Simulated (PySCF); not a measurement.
# CdN (quartet): the SCF solver's settings, part 3 of 4

PySCF 2.14.0; each run moves one setting of the base script, with the edits that it forces. The steps go on from the part before.

### Step 5. Initial guess huckel

Edit 3 changes initial guess: minao → huckel.

File input.py:

```python
from pyscf import gto, scf, mcscf, mrpt

mol = gto.M(
    atom='Cd 0 0 0; N 0 0 1.952',
    basis='crenbl',
    ecp={'Cd': 'crenbl', 'N': 'crenbl'},
    charge=0,
    spin=3,
    verbose=4,
)
mf = scf.ROHF(mol)
mf.init_guess = 'huckel'
mf.kernel()
mc = mcscf.CASSCF(mf, 4, 3)
mc.kernel()
mc.analyze()
mrpt.NEVPT(mc).kernel()
mf.dip_moment()
print('orbital energies (hartree):', mf.mo_energy[..., max(0, mol.nelec[1]-3):mol.nelec[0]+3].round(4))
```

Started as:

```bash
OMP_NUM_THREADS=1 python input.py
```

The program printed:

```text
[lines on the frontier levels of each cycle are left out]
[... 22 set-up lines left out, the same as in an earlier log ...]
initial guess = huckel
[... 13 set-up lines left out, the same as in an earlier log ...]
Initial guess from on-the-fly Huckel, doi:10.1021/acs.jctc.8b01089.
Initial guess from on-the-fly Huckel, doi:10.1021/acs.jctc.8b01089.
Spherically averaged atomic HF for {'Cd', 'N'}
[... 1 set-up line left out, the same as in an earlier log ...]
******** <class 'pyscf.scf.atom_hf.AtomSphAverageRHF'> ********
method = AtomSphAverageRHF
[... 12 set-up lines left out, the same as in an earlier log ...]
atom = Cd
[... 1 set-up line left out, the same as in an earlier log ...]
Initial guess from minao.
init E= -134.890126834407
cycle= 1 E= -165.396182708906  delta_E= -30.5  |g|=    0  |ddm|= 9.15
cycle= 2 E= -165.682761078386  delta_E= -0.287  |g|=    0  |ddm|= 3.78
cycle= 3 E= -165.935892006249  delta_E= -0.253  |g|=    0  |ddm|= 1.24
cycle= 4 E= -165.936955973825  delta_E= -0.00106  |g|=    0  |ddm|= 0.202
cycle= 5 E= -165.937007279568  delta_E= -5.13e-05  |g|=    0  |ddm|= 0.0652
cycle= 6 E= -165.937008400917  delta_E= -1.12e-06  |g|=    0  |ddm|= 0.0113
cycle= 7 E= -165.937008401229  delta_E= -3.12e-10  |g|=    0  |ddm|= 9.7e-05
Extra cycle  E= -165.937008401229  delta_E= -4.26e-13  |g|=    0  |ddm|= 2.14e-06
Atomic HF for atom  Cd  converged. SCF energy = -165.937008401229

******** <class 'pyscf.scf.atom_hf.AtomSphAverageRHF'> ********
method = AtomSphAverageRHF
initial guess = minao
damping factor = 0
level_shift factor = 0
DIIS = <class 'pyscf.scf.diis.CDIIS'>
diis_start_cycle = 1
diis_space = 8
diis_damp = 0
SCF conv_tol = 1e-09
SCF conv_tol_grad = None
SCF max_cycles = 50
direct_scf = True
direct_scf_tol = 1e-13
atom = N
Set gradient conv threshold to 3.16228e-05
Initial guess from minao.
init E= -5.83217316976362
cycle= 1 E= -9.05828600017709  delta_E= -3.23  |g|=    0  |ddm|= 0.937
cycle= 2 E= -9.06578726562187  delta_E= -0.0075  |g|=    0  |ddm|= 0.204
cycle= 3 E= -9.06676825576405  delta_E= -0.000981  |g|=    0  |ddm|= 0.0488
cycle= 4 E= -9.06686293324829  delta_E= -9.47e-05  |g|=    0  |ddm|= 0.0145
cycle= 5 E= -9.06686406576331  delta_E= -1.13e-06  |g|=    0  |ddm|= 0.00268
cycle= 6 E= -9.06686406640616  delta_E= -6.43e-10  |g|=    0  |ddm|= 0.000179
Extra cycle  E= -9.06686406640874  delta_E= -2.58e-12  |g|=    0  |ddm|= 5.14e-06
Atomic HF for atom  N  converged. SCF energy = -9.06686406640874

init E= -175.411670187991
cycle= 1 E= -175.47163570784  delta_E= -0.06  |g|= 0.0941  |ddm|= 0.833
cycle= 2 E= -175.47472687802  delta_E= -0.00309  |g|= 0.117  |ddm|= 0.294
cycle= 3 E= -175.481372873412  delta_E= -0.00665  |g|= 0.0276  |ddm|= 0.125
cycle= 4 E= -175.482994389143  delta_E= -0.00162  |g|= 0.0153  |ddm|= 0.101
cycle= 5 E= -175.483942350596  delta_E= -0.000948  |g|= 0.0165  |ddm|= 0.0715
cycle= 6 E= -175.484657749094  delta_E= -0.000715  |g|= 0.0168  |ddm|= 0.0557
cycle= 7 E= -175.486287389308  delta_E= -0.00163  |g|= 0.0148  |ddm|= 0.133
cycle= 8 E= -175.485748640312  delta_E= 0.000539  |g|= 0.0428  |ddm|= 0.558
cycle= 9 E= -175.48737601224  delta_E= -0.00163  |g|= 0.0115  |ddm|= 0.458
cycle= 10 E= -175.488306572621  delta_E= -0.000931  |g|= 0.00661  |ddm|= 0.236
cycle= 11 E= -175.48834852808  delta_E= -4.2e-05  |g|= 0.00195  |ddm|= 0.0576
cycle= 12 E= -175.488358687761  delta_E= -1.02e-05  |g|= 0.000527  |ddm|= 0.0263
cycle= 13 E= -175.488359924562  delta_E= -1.24e-06  |g|= 0.00064  |ddm|= 0.00494
cycle= 14 E= -175.48836017322  delta_E= -2.49e-07  |g|= 0.000114  |ddm|= 0.00142
cycle= 15 E= -175.488360202324  delta_E= -2.91e-08  |g|= 1.45e-05  |ddm|= 0.000789
cycle= 16 E= -175.488360203394  delta_E= -1.07e-09  |g|= 4e-06  |ddm|= 0.000244
cycle= 17 E= -175.488360203447  delta_E= -5.33e-11  |g|= 1.85e-06  |ddm|= 7.11e-05
Extra cycle  E= -175.488360203456  delta_E= -8.36e-12  |g|= 1.06e-06  |ddm|= 8.11e-06
converged SCF energy = -175.488360203456

******** <class 'pyscf.mcscf.mc1step.CASSCF'> ********
CAS (3e+0e, 4o), ncore = 11, nvir = 41
max_cycle_macro = 50
max_cycle_micro = 4
conv_tol = 1e-07
conv_tol_grad = None
orbital rotation max_stepsize = 0.02
orbital rotation threshold for CI restart = 0.01
augmented hessian ah_max_cycle = 30
augmented hessian ah_conv_tol = 1e-12
augmented hessian ah_linear dependence = 1e-14
augmented hessian ah_level shift = 1e-08
augmented hessian ah_start_tol = 2.5
augmented hessian ah_start_cycle = 3
augmented hessian ah_grad_trust_region = 3
kf_trust_region = 3
kf_interval = 4
ci_response_space = 4
ci_grad_trust_region = 3
with_dep4 0
natorb = False
canonicalization = True
sorting_mo_energy = False
ao2mo_level = 2
internal_rotation = False
******** <class 'pyscf.fci.direct_spin1.FCISolver'> ********
max. cycles = 50
conv_tol = 1e-08
davidson only = False
linear dependence = 1e-12
level shift = 0.001
max iter space = 12
nroots = 1
pspace_size = 400
spin = None
CASCI E = -175.488360203456  S^2 = 3.7500000
Set conv_tol_grad to 0.000316228
macro iter   1 (  1 JK    1 micro), CASSCF E = -175.488360203456  dE =  0.00000000e+00  S^2 = 3.7500000
               |grad[o]|=1.03e-06  |grad[c]|=1.07e-14  |ddm|=    0  |maxRot[o]|=    0
1-step CASSCF converged in   1 macro (  1 JK   1 micro) steps
CASSCF canonicalization
Density matrix diagonal elements [1.0000000e+00 1.0000000e+00 1.0000000e+00 1.6665935e-13]
CASSCF energy = -175.488360203456
CASCI E = -175.488360203456  E(CI) = -2.29875449783603  S^2 = 3.7500000
Natural occ [1.00000000e+00 1.00000000e+00 1.00000000e+00 5.25505524e-17]
Natural orbital (expansion on meta-Lowdin AOs) in CAS space
               #1        #2        #3        #4
0 Cd 4s         -0.01443   0.00000   0.00000  -0.00000
0 Cd 5s         -0.77313   0.00000   0.00000   0.00000
0 Cd 6s         -0.07870   0.00000   0.00000   0.00000
0 Cd 7s          0.00570  -0.00000   0.00000   0.00000
0 Cd 8s          0.03589  -0.00000  -0.00000  -0.00000
0 Cd 4px         0.01642  -0.00000  -0.00000   0.00000
0 Cd 4py        -0.00000  -0.01744  -0.00487  -0.02980
0 Cd 4pz         0.00000   0.00487  -0.01744  -0.02576
0 Cd 5px         0.02588  -0.00000  -0.00000  -0.00000
0 Cd 5py        -0.00000  -0.02034  -0.00568   0.00704
0 Cd 5pz        -0.00000  -0.00568   0.02034  -0.00609
0 Cd 6px         0.07018  -0.00000   0.00000   0.00000
0 Cd 6py        -0.00000  -0.08883  -0.02481  -0.68885
0 Cd 6pz         0.00000   0.02481  -0.08883  -0.59547
0 Cd 7px         0.33941  -0.00000  -0.00000  -0.00000
0 Cd 7py        -0.00000  -0.00938  -0.00262   0.25760
0 Cd 7pz         0.00000   0.00262  -0.00938   0.22268
0 Cd 8px        -0.04738   0.00000  -0.00000  -0.00000
0 Cd 8py         0.00000   0.01011   0.00282  -0.14011
0 Cd 8pz         0.00000   0.00282  -0.01011   0.12112
0 Cd 4dxy       -0.00000  -0.01635   0.05854  -0.01474
0 Cd 4dyz        0.06143  -0.00000   0.00000   0.00000
0 Cd 4dz^2       0.00000   0.05854   0.01635  -0.01705
0 Cd 4dxz        0.00000  -0.00000  -0.00000   0.00000
0 Cd 4dx2-y2    -0.00000   0.00000   0.00000   0.00000
0 Cd 5dxy       -0.00000  -0.02453   0.08785  -0.00641
0 Cd 5dyz        0.16290  -0.00000   0.00000   0.00000
0 Cd 5dz^2       0.00000   0.08785   0.02453  -0.00742
0 Cd 5dxz       -0.00000   0.00000  -0.00000   0.00000
0 Cd 5dx2-y2    -0.00000  -0.00000  -0.00000   0.00000
0 Cd 6dxy        0.00000   0.00178  -0.00636   0.02257
0 Cd 6dyz       -0.07117   0.00000  -0.00000  -0.00000
0 Cd 6dz^2      -0.00000  -0.00636  -0.00178   0.02611
0 Cd 6dxz       -0.00000  -0.00000   0.00000   0.00000
0 Cd 6dx2-y2    -0.00000  -0.00000  -0.00000   0.00000
0 Cd 7dxy        0.00000   0.00789  -0.02827   0.03286
0 Cd 7dyz        0.04342  -0.00000  -0.00000   0.00000
0 Cd 7dz^2       0.00000   0.02827   0.00789  -0.03801
0 Cd 7dxz       -0.00000   0.00000   0.00000  -0.00000
0 Cd 7dx2-y2     0.00000  -0.00000   0.00000  -0.00000
1 N 2s           0.13759  -0.00000  -0.00000  -0.00000
1 N 3s           0.09649  -0.00000  -0.00000  -0.00000
1 N 4s           0.04948  -0.00000  -0.00000  -0.00000
1 N 5s           0.05483  -0.00000  -0.00000  -0.00000
1 N 2px          0.00000   0.94985   0.26528  -0.06137
1 N 2py         -0.00000  -0.26528   0.94985  -0.05305
1 N 2pz          0.43086  -0.00000   0.00000   0.00000
1 N 3px         -0.00000  -0.06802  -0.01900  -0.05027
1 N 3py          0.00000   0.01900  -0.06802  -0.04345
1 N 3pz         -0.12023   0.00000   0.00000   0.00000
1 N 4px          0.00000   0.00050   0.00014  -0.04419
1 N 4py         -0.00000  -0.00014   0.00050  -0.03820
1 N 4pz         -0.00877   0.00000  -0.00000  -0.00000
1 N 5px          0.00000   0.00417   0.00116   0.01306
1 N 5py         -0.00000  -0.00116   0.00417   0.01129
1 N 5pz          0.01069  -0.00000  -0.00000  -0.00000
<mo_coeff-mcscf|mo_coeff-hf>  1      1        1.00000000
<mo_coeff-mcscf|mo_coeff-hf>  2      2       -0.66020627
<mo_coeff-mcscf|mo_coeff-hf>  2      3        0.75108433
<mo_coeff-mcscf|mo_coeff-hf>  3      2        0.75108433
<mo_coeff-mcscf|mo_coeff-hf>  3      3        0.66020627
<mo_coeff-mcscf|mo_coeff-hf>  4      4        1.00000000
<mo_coeff-mcscf|mo_coeff-hf>  5      5        1.00000000
<mo_coeff-mcscf|mo_coeff-hf>  6      6        0.89601334
<mo_coeff-mcscf|mo_coeff-hf>  6      7       -0.44402714
<mo_coeff-mcscf|mo_coeff-hf>  7      6        0.44402714
<mo_coeff-mcscf|mo_coeff-hf>  7      7        0.89601334
<mo_coeff-mcscf|mo_coeff-hf>  8      8        0.99682397
<mo_coeff-mcscf|mo_coeff-hf>  9      9        0.99682397
<mo_coeff-mcscf|mo_coeff-hf>  10     10       1.00000000
<mo_coeff-mcscf|mo_coeff-hf>  11     11       1.00000000
<mo_coeff-mcscf|mo_coeff-hf>  12     12       1.00000000
<mo_coeff-mcscf|mo_coeff-hf>  13     13       1.00000000
<mo_coeff-mcscf|mo_coeff-hf>  14     14       1.00000000
<mo_coeff-mcscf|mo_coeff-hf>  15     15       1.00000000
<mo_coeff-mcscf|mo_coeff-hf>  16     16       1.00000000
[... 26 lines left out ...]
<mo_coeff-mcscf|mo_coeff-hf>  35     35       1.00000000
<mo_coeff-mcscf|mo_coeff-hf>  36     36       0.99773911
<mo_coeff-mcscf|mo_coeff-hf>  37     37       0.99773911
<mo_coeff-mcscf|mo_coeff-hf>  38     38       0.75733040
<mo_coeff-mcscf|mo_coeff-hf>  38     39      -0.65303191
<mo_coeff-mcscf|mo_coeff-hf>  39     38       0.65303191
<mo_coeff-mcscf|mo_coeff-hf>  39     39       0.75733040
<mo_coeff-mcscf|mo_coeff-hf>  40     40       1.00000000
<mo_coeff-mcscf|mo_coeff-hf>  41     41       0.52158206
<mo_coeff-mcscf|mo_coeff-hf>  41     42       0.85320112
<mo_coeff-mcscf|mo_coeff-hf>  42     41       0.85320112
<mo_coeff-mcscf|mo_coeff-hf>  42     42      -0.52158206
<mo_coeff-mcscf|mo_coeff-hf>  43     43       1.00000000
<mo_coeff-mcscf|mo_coeff-hf>  44     44       0.99916233
<mo_coeff-mcscf|mo_coeff-hf>  45     45       0.99916233
<mo_coeff-mcscf|mo_coeff-hf>  46     46       0.76322553
<mo_coeff-mcscf|mo_coeff-hf>  46     47      -0.64613218
<mo_coeff-mcscf|mo_coeff-hf>  47     46       0.64613218
<mo_coeff-mcscf|mo_coeff-hf>  47     47       0.76322553
<mo_coeff-mcscf|mo_coeff-hf>  48     48       1.00000000
<mo_coeff-mcscf|mo_coeff-hf>  49     49       0.94095656
<mo_coeff-mcscf|mo_coeff-hf>  50     50       0.94095656
<mo_coeff-mcscf|mo_coeff-hf>  51     51       1.00000000
<mo_coeff-mcscf|mo_coeff-hf>  52     52       0.82343808
<mo_coeff-mcscf|mo_coeff-hf>  52     53      -0.56740613
<mo_coeff-mcscf|mo_coeff-hf>  53     52       0.56740613
<mo_coeff-mcscf|mo_coeff-hf>  53     53       0.82343808
<mo_coeff-mcscf|mo_coeff-hf>  54     54       1.00000000
<mo_coeff-mcscf|mo_coeff-hf>  55     55       1.00000000
<mo_coeff-mcscf|mo_coeff-hf>  56     56       1.00000000
** Largest CI components **
  [alpha occ-orbitals] [beta occ-orbitals]            CI coefficient
  [0 1 2]              []                              1.000000000000
 ** Mulliken pop on meta-lowdin orthogonal AOs  **
 ** Mulliken pop  **
pop of  0 Cd 4s           1.79532
pop of  0 Cd 5s           1.22678
pop of  0 Cd 6s           0.01530
pop of  0 Cd 7s           0.04766
pop of  0 Cd 8s           0.16899
pop of  0 Cd 4px          0.01629
pop of  0 Cd 4py          0.29395
pop of  0 Cd 4pz          0.29395
pop of  0 Cd 5px          0.15187
pop of  0 Cd 5py          1.69705
pop of  0 Cd 5pz          1.69705
pop of  0 Cd 6px          1.78169
pop of  0 Cd 6py          0.00934
pop of  0 Cd 6pz          0.00934
pop of  0 Cd 7px          0.14356
pop of  0 Cd 7py          0.00278
pop of  0 Cd 7pz          0.00278
pop of  0 Cd 8px          0.01429
pop of  0 Cd 8py          0.00381
pop of  0 Cd 8pz          0.00381
pop of  0 Cd 4dxy         0.37291
pop of  0 Cd 4dyz         0.36936
pop of  0 Cd 4dz^2        0.37291
pop of  0 Cd 4dxz         0.37088
pop of  0 Cd 4dx2-y2      1.97510
pop of  0 Cd 5dxy         1.54655
pop of  0 Cd 5dyz         1.47661
pop of  0 Cd 5dz^2        1.54655
pop of  0 Cd 5dxz         1.56964
pop of  0 Cd 5dx2-y2      0.00483
pop of  0 Cd 6dxy         0.02861
pop of  0 Cd 6dyz         0.02187
pop of  0 Cd 6dz^2        0.02861
pop of  0 Cd 6dxz         0.03313
pop of  0 Cd 6dx2-y2      0.00208
pop of  0 Cd 7dxy         0.03324
pop of  0 Cd 7dyz         0.05038
pop of  0 Cd 7dz^2        0.03324
pop of  0 Cd 7dxz         0.02635
pop of  0 Cd 7dx2-y2      0.01799
pop of  1 N 2s            1.90497
pop of  1 N 3s            0.02803
pop of  1 N 4s            0.01269
pop of  1 N 5s            0.05985
pop of  1 N 2px           0.99697
pop of  1 N 2py           0.99697
pop of  1 N 2pz           1.66238
pop of  1 N 3px           0.01352
pop of  1 N 3py           0.01352
pop of  1 N 3pz           0.04694
pop of  1 N 4px           0.00101
pop of  1 N 4py           0.00101
pop of  1 N 4pz           0.00444
pop of  1 N 5px           0.00024
pop of  1 N 5py           0.00024
pop of  1 N 5pz           0.00073
 ** Mulliken atomic charges  **
charge of    0Cd =      0.74352
charge of    1N =     -0.74352
Mulliken spin population analysis on meta-Lowdin AOs:
 ** Mulliken pop on meta-lowdin orthogonal AOs  **
 ** Mulliken pop  **
pop of  0 Cd 4s           0.00021
pop of  0 Cd 5s           0.59773
pop of  0 Cd 6s           0.00619
pop of  0 Cd 7s           0.00003
pop of  0 Cd 8s           0.00129
pop of  0 Cd 4px          0.00027
pop of  0 Cd 4py          0.00033
pop of  0 Cd 4pz          0.00033
pop of  0 Cd 5px          0.00067
pop of  0 Cd 5py          0.00045
pop of  0 Cd 5pz          0.00045
pop of  0 Cd 6px          0.00492
pop of  0 Cd 6py          0.00851
pop of  0 Cd 6pz          0.00851
pop of  0 Cd 7px          0.11520
pop of  0 Cd 7py          0.00009
pop of  0 Cd 7pz          0.00009
pop of  0 Cd 8px          0.00224
pop of  0 Cd 8py          0.00011
pop of  0 Cd 8pz          0.00011
pop of  0 Cd 4dxy         0.00369
pop of  0 Cd 4dyz         0.00377
pop of  0 Cd 4dz^2        0.00369
pop of  0 Cd 4dxz         0.00000
pop of  0 Cd 4dx2-y2     -0.00000
pop of  0 Cd 5dxy         0.00832
pop of  0 Cd 5dyz         0.02654
pop of  0 Cd 5dz^2        0.00832
pop of  0 Cd 5dxz        -0.00000
pop of  0 Cd 5dx2-y2      0.00000
pop of  0 Cd 6dxy         0.00004
pop of  0 Cd 6dyz         0.00507
pop of  0 Cd 6dz^2        0.00004
pop of  0 Cd 6dxz         0.00000
pop of  0 Cd 6dx2-y2      0.00000
pop of  0 Cd 7dxy         0.00086
pop of  0 Cd 7dyz         0.00189
pop of  0 Cd 7dz^2        0.00086
pop of  0 Cd 7dxz         0.00000
pop of  0 Cd 7dx2-y2     -0.00000
pop of  1 N 2s            0.01893
pop of  1 N 3s            0.00931
pop of  1 N 4s            0.00245
pop of  1 N 5s            0.00301
pop of  1 N 2px           0.97259
pop of  1 N 2py           0.97259
pop of  1 N 2pz           0.18564
pop of  1 N 3px           0.00499
pop of  1 N 3py           0.00499
pop of  1 N 3pz           0.01446
pop of  1 N 4px           0.00000
pop of  1 N 4py           0.00000
pop of  1 N 4pz           0.00008
pop of  1 N 5px           0.00002
pop of  1 N 5py           0.00002
pop of  1 N 5pz           0.00011
 ** Mulliken atomic charges  **
charge of    0Cd =     19.18917
charge of    1N =      2.81083
spop of 0 Cd 4s         0.00021
spop of 0 Cd 5s         0.59773
spop of 0 Cd 6s         0.00619
spop of 0 Cd 7s         0.00003
spop of 0 Cd 8s         0.00129
spop of 0 Cd 4px        0.00027
spop of 0 Cd 4py        0.00033
spop of 0 Cd 4pz        0.00033
spop of 0 Cd 5px        0.00067
spop of 0 Cd 5py        0.00045
spop of 0 Cd 5pz        0.00045
spop of 0 Cd 6px        0.00492
spop of 0 Cd 6py        0.00851
spop of 0 Cd 6pz        0.00851
spop of 0 Cd 7px        0.11520
spop of 0 Cd 7py        0.00009
spop of 0 Cd 7pz        0.00009
spop of 0 Cd 8px        0.00224
spop of 0 Cd 8py        0.00011
spop of 0 Cd 8pz        0.00011
spop of 0 Cd 4dxy       0.00369
spop of 0 Cd 4dyz       0.00377
spop of 0 Cd 4dz^2      0.00369
spop of 0 Cd 4dxz       0.00000
spop of 0 Cd 4dx2-y2   -0.00000
spop of 0 Cd 5dxy       0.00832
spop of 0 Cd 5dyz       0.02654
spop of 0 Cd 5dz^2      0.00832
spop of 0 Cd 5dxz      -0.00000
spop of 0 Cd 5dx2-y2    0.00000
spop of 0 Cd 6dxy       0.00004
spop of 0 Cd 6dyz       0.00507
spop of 0 Cd 6dz^2      0.00004
spop of 0 Cd 6dxz       0.00000
spop of 0 Cd 6dx2-y2    0.00000
spop of 0 Cd 7dxy       0.00086
spop of 0 Cd 7dyz       0.00189
spop of 0 Cd 7dz^2      0.00086
spop of 0 Cd 7dxz       0.00000
spop of 0 Cd 7dx2-y2   -0.00000
spop of 1 N 2s          0.01893
spop of 1 N 3s          0.00931
spop of 1 N 4s          0.00245
spop of 1 N 5s          0.00301
spop of 1 N 2px         0.97259
spop of 1 N 2py         0.97259
spop of 1 N 2pz         0.18564
spop of 1 N 3px         0.00499
spop of 1 N 3py         0.00499
spop of 1 N 3pz         0.01446
spop of 1 N 4px         0.00000
spop of 1 N 4py         0.00000
spop of 1 N 4pz         0.00008
spop of 1 N 5px         0.00002
spop of 1 N 5py         0.00002
spop of 1 N 5pz         0.00011
Mulliken atomic spins:
spin of  0Cd =      0.81083
spin of  1N =      2.18917

******** <class 'pyscf.mrpt.nevpt2.NEVPT'> ********
NEVPT2 (3e+0e, 4o), ncore = 11, nvir = 41
root = 0

WARN: Active orbitals [3] (occs = [5.25505524e-17]) are canonicalized with external orbitals

Natural occ [1.00000000e+00 1.00000000e+00 1.00000000e+00 5.25505524e-17]
Natural orbital (expansion on meta-Lowdin AOs) in CAS space
               #1        #2        #3        #4
0 Cd 4s         -0.01443   0.00000   0.00000  -0.00000
0 Cd 5s         -0.77313   0.00000   0.00000   0.00000
0 Cd 6s         -0.07870   0.00000   0.00000   0.00000
0 Cd 7s          0.00570  -0.00000   0.00000   0.00000
0 Cd 8s          0.03589  -0.00000  -0.00000  -0.00000
0 Cd 4px         0.01642  -0.00000  -0.00000  -0.00000
0 Cd 4py        -0.00000  -0.01744  -0.00487   0.02576
0 Cd 4pz         0.00000   0.00487  -0.01744  -0.02980
0 Cd 5px         0.02588  -0.00000  -0.00000   0.00000
0 Cd 5py        -0.00000  -0.02034  -0.00568  -0.00609
0 Cd 5pz        -0.00000  -0.00568   0.02034  -0.00704
0 Cd 6px         0.07018  -0.00000   0.00000  -0.00000
0 Cd 6py        -0.00000  -0.08883  -0.02481   0.59547
0 Cd 6pz         0.00000   0.02481  -0.08883  -0.68885
0 Cd 7px         0.33941  -0.00000  -0.00000   0.00000
0 Cd 7py        -0.00000  -0.00938  -0.00262  -0.22268
0 Cd 7pz         0.00000   0.00262  -0.00938   0.25760
0 Cd 8px        -0.04738   0.00000  -0.00000   0.00000
0 Cd 8py         0.00000   0.01011   0.00282   0.12112
0 Cd 8pz         0.00000   0.00282  -0.01011   0.14011
0 Cd 4dxy       -0.00000  -0.01635   0.05854  -0.01705
0 Cd 4dyz        0.06143  -0.00000   0.00000  -0.00000
0 Cd 4dz^2       0.00000   0.05854   0.01635   0.01474
0 Cd 4dxz        0.00000  -0.00000  -0.00000  -0.00000
0 Cd 4dx2-y2    -0.00000   0.00000   0.00000   0.00000
0 Cd 5dxy       -0.00000  -0.02453   0.08785  -0.00742
0 Cd 5dyz        0.16290  -0.00000   0.00000  -0.00000
0 Cd 5dz^2       0.00000   0.08785   0.02453   0.00641
0 Cd 5dxz       -0.00000   0.00000  -0.00000   0.00000
0 Cd 5dx2-y2    -0.00000  -0.00000  -0.00000   0.00000
0 Cd 6dxy        0.00000   0.00178  -0.00636   0.02611
0 Cd 6dyz       -0.07117   0.00000  -0.00000  -0.00000
0 Cd 6dz^2      -0.00000  -0.00636  -0.00178  -0.02257
0 Cd 6dxz       -0.00000  -0.00000   0.00000   0.00000
0 Cd 6dx2-y2    -0.00000  -0.00000  -0.00000   0.00000
0 Cd 7dxy        0.00000   0.00789  -0.02827   0.03801
0 Cd 7dyz        0.04342  -0.00000  -0.00000   0.00000
0 Cd 7dz^2       0.00000   0.02827   0.00789   0.03286
0 Cd 7dxz       -0.00000   0.00000   0.00000   0.00000
0 Cd 7dx2-y2     0.00000  -0.00000   0.00000   0.00000
1 N 2s           0.13759  -0.00000  -0.00000  -0.00000
1 N 3s           0.09649  -0.00000  -0.00000   0.00000
1 N 4s           0.04948  -0.00000  -0.00000   0.00000
1 N 5s           0.05483  -0.00000  -0.00000  -0.00000
1 N 2px          0.00000   0.94985   0.26528   0.05305
1 N 2py         -0.00000  -0.26528   0.94985  -0.06137
1 N 2pz          0.43086  -0.00000   0.00000  -0.00000
1 N 3px         -0.00000  -0.06802  -0.01900   0.04345
1 N 3py          0.00000   0.01900  -0.06802  -0.05027
1 N 3pz         -0.12023   0.00000   0.00000  -0.00000
1 N 4px          0.00000   0.00050   0.00014   0.03820
1 N 4py         -0.00000  -0.00014   0.00050  -0.04419
1 N 4pz         -0.00877   0.00000  -0.00000  -0.00000
1 N 5px          0.00000   0.00417   0.00116  -0.01129
1 N 5py         -0.00000  -0.00116   0.00417   0.01306
1 N 5pz          0.01069  -0.00000  -0.00000   0.00000
<CAS-nat-orb|mo-hf>  12     14       1.00000000
<CAS-nat-orb|mo-hf>  13     13       1.00000000
<CAS-nat-orb|mo-hf>  14     12       1.00000000
<CAS-nat-orb|mo-hf>  15     16       1.00000000
Sr    (-1)',   E = -0.00055074218191
Si    (+1)',   E = -0.00115022081579
Sijrs (0)  ,   E = -0.22443815508309
Sijr  (+1) ,   E = -0.01705957080252
Srsi  (-1) ,   E = -0.03899795306809
Srs   (-2) ,   E = -0.00484636058220
Sij   (+2) ,   E = -0.00061195514968
Sir   (0)' ,   E = -0.01785110406183
Nevpt2 Energy = -0.305506061745111
Dipole moment(X, Y, Z, Debye): -0.00000,  0.00000, -2.32950
orbital energies (hartree): [-0.7621 -0.736  -0.3953 -0.1457 -0.1457 -0.1268  0.058   0.058   0.1061]
```

It took 3 s on 1 thread of Arm Neoverse N1, shared host.

This run: E(SCF) = -175.488360 Eh (no change), 17 cycles, E(CAS) − E(SCF) = 0.00000 Eh, NEVPT2 = -0.30551 Eh, μ = 2.33 D (of the SCF density).

Natural occupations of the active orbitals: 1.00, 1.00, 1.00, 0.00. All lie within 0.1 of a whole number.

(Part 3 of 4 ends here.)
